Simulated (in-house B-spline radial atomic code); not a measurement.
# U⁵⁺: binding energies from hole states

Aim: the cost of two holes at once in U⁵⁺, against the sum of the two single holes.

The numbers are computed with in-house B-spline radial atomic code version 1 (Dirac-Hartree-Fock, average of configuration, Fermi nucleus, basis-set limit), except any that are marked as measured or tabulated.

## Step 1: The system

| Item | Value |
| --- | --- |
| element | uranium (Z = 92) |
| charge | +5 |
| electrons | 87 |
| configuration | [Rn] 5f1 |
| Hamiltonian | Dirac-Coulomb |
| nucleus | Fermi, rms radius 5.857 fm |

Outer shells as boxes (Hund's rule):

[Rn] 5f1
```
[Rn] core
5f [↑ ][  ][  ][  ][  ][  ][  ]
```

The boxes draw the filling by Hund's rule, which heavy ions in jj coupling don't follow; these runs average over all states of the configuration.

Settings of the run:

```ini
Z = 92
electrons = 87.0
configuration = [Rn] 5f1
hamiltonian = dirac
method = hf
spin_polarised = False
nucleus = fermi
rms_radius = 5.8571
mass_number = 238
atomic_mass = 238.050786936
speed_of_light = 137.035999084
```

This reference run was done before. Its total energy is -28048.250180 hartree, and its levels are (the highest eight at most):

| orbital | occupation | energy (eV) | <r> (bohr) |
| --- | --- | --- | --- |
| 5p3/2 | 4 | -276.00 | 0.7711 |
| 5d3/2 | 4 | -173.13 | 0.8617 |
| 5d5/2 | 6 | -164.58 | 0.8882 |
| 6s1/2 | 2 | -109.32 | 1.441 |
| 6p1/2 | 2 | -86.096 | 1.562 |
| 6p3/2 | 4 | -74.665 | 1.732 |
| 5f5/2 | 0.428571 | -62.501 | 1.240 |
| 5f7/2 | 0.571429 | -61.584 | 1.260 |

Single holes known from earlier runs (ΔSCF): 1s 116393.5 eV, 2p3/2 17291.3 eV, 3s 5646.13 eV, 3p1/2 5277.01 eV, 3d5/2 3626.47 eV, 4p1/2 1354.11 eV, 5p1/2 327.27 eV, 5p3/2 272.25 eV, 6p1/2 85.415 eV.

## Step 2: The 2p3/2 and 5p3/2 holes

In configurations, a minus sign after the shell means j = l − 1/2 and a plus sign j = l + 1/2; the count of electrons follows.

Settings of the run:

```ini
Z = 92
electrons = 85.0
configuration = 1s2 2s2 2p-2 2p+3 3s2 3p6 3d10 4s2 4p6 4d10 4f14 5s2 5p-2 5p+3 5d10 5f1 6s2 6p6
hamiltonian = dirac
method = hf
spin_polarised = False
nucleus = fermi
rms_radius = 5.8571
mass_number = 238
atomic_mass = 238.050786936
speed_of_light = 137.035999084
```

## Step 3: The 3p1/2 and 5p1/2 holes

Settings of the run:

```ini
Z = 92
electrons = 85.0
configuration = 1s2 2s2 2p6 3s2 3p-1 3p+4 3d10 4s2 4p6 4d10 4f14 5s2 5p-1 5p+4 5d10 5f1 6s2 6p6
hamiltonian = dirac
method = hf
spin_polarised = False
nucleus = fermi
rms_radius = 5.8571
mass_number = 238
atomic_mass = 238.050786936
speed_of_light = 137.035999084
```

## Step 4: The 3s and 4p1/2 holes

Settings of the run:

```ini
Z = 92
electrons = 85.0
configuration = 1s2 2s2 2p6 3s1 3p6 3d10 4s2 4p-1 4p+4 4d10 4f14 5s2 5p6 5d10 5f1 6s2 6p6
hamiltonian = dirac
method = hf
spin_polarised = False
nucleus = fermi
rms_radius = 5.8571
mass_number = 238
atomic_mass = 238.050786936
speed_of_light = 137.035999084
```

## Step 5: The 3s and 6p1/2 holes

Settings of the run:

```ini
Z = 92
electrons = 85.0
configuration = 1s2 2s2 2p6 3s1 3p6 3d10 4s2 4p6 4d10 4f14 5s2 5p6 5d10 5f1 6s2 6p-1 6p+4
hamiltonian = dirac
method = hf
spin_polarised = False
nucleus = fermi
rms_radius = 5.8571
mass_number = 238
atomic_mass = 238.050786936
speed_of_light = 137.035999084
```

## Step 6: The 1s and 3d5/2 holes

Settings of the run:

```ini
Z = 92
electrons = 85.0
configuration = 1s1 2s2 2p6 3s2 3p6 3d-4 3d+5 4s2 4p6 4d10 4f14 5s2 5p6 5d10 5f1 6s2 6p6
hamiltonian = dirac
method = hf
spin_polarised = False
nucleus = fermi
rms_radius = 5.8571
mass_number = 238
atomic_mass = 238.050786936
speed_of_light = 137.035999084
```

**Question.** What does each hole state cost in eV, and how does that compare with the orbital energies or single holes?

The runs gave:

| two holes | ΔSCF (eV) | less the two single holes (eV) |
| --- | --- | --- |
| 2p3/2 and 5p3/2 | 17592.0 | 28.47 |
| 3p1/2 and 5p1/2 | 5633.82 | 29.54 |
| 3s and 4p1/2 | 7055.50 | 55.26 |
| 3s and 6p1/2 | 5748.52 | 16.97 |
| 1s and 3d5/2 | 120158.4 | 138.34 |

Two holes cost more than the sum of each, because the second electron leaves a more charged ion. The excess runs from 17.0 eV (3s and 6p1/2) to 138.3 eV (1s and 3d5/2); it tends to be largest where both holes are compact. Two partly filled shells share a symmetry and can mix in the average, which may lower the energy, in these hole states: 2p3/2 and 5p3/2; 3p1/2 and 5p1/2. Values are for the free ion, measured from the vacuum level.

Cost: 15 timed runs behind this needed 1.3 to 1.6 s of wall time each (median 1.4 s), on one thread (processor not recorded).
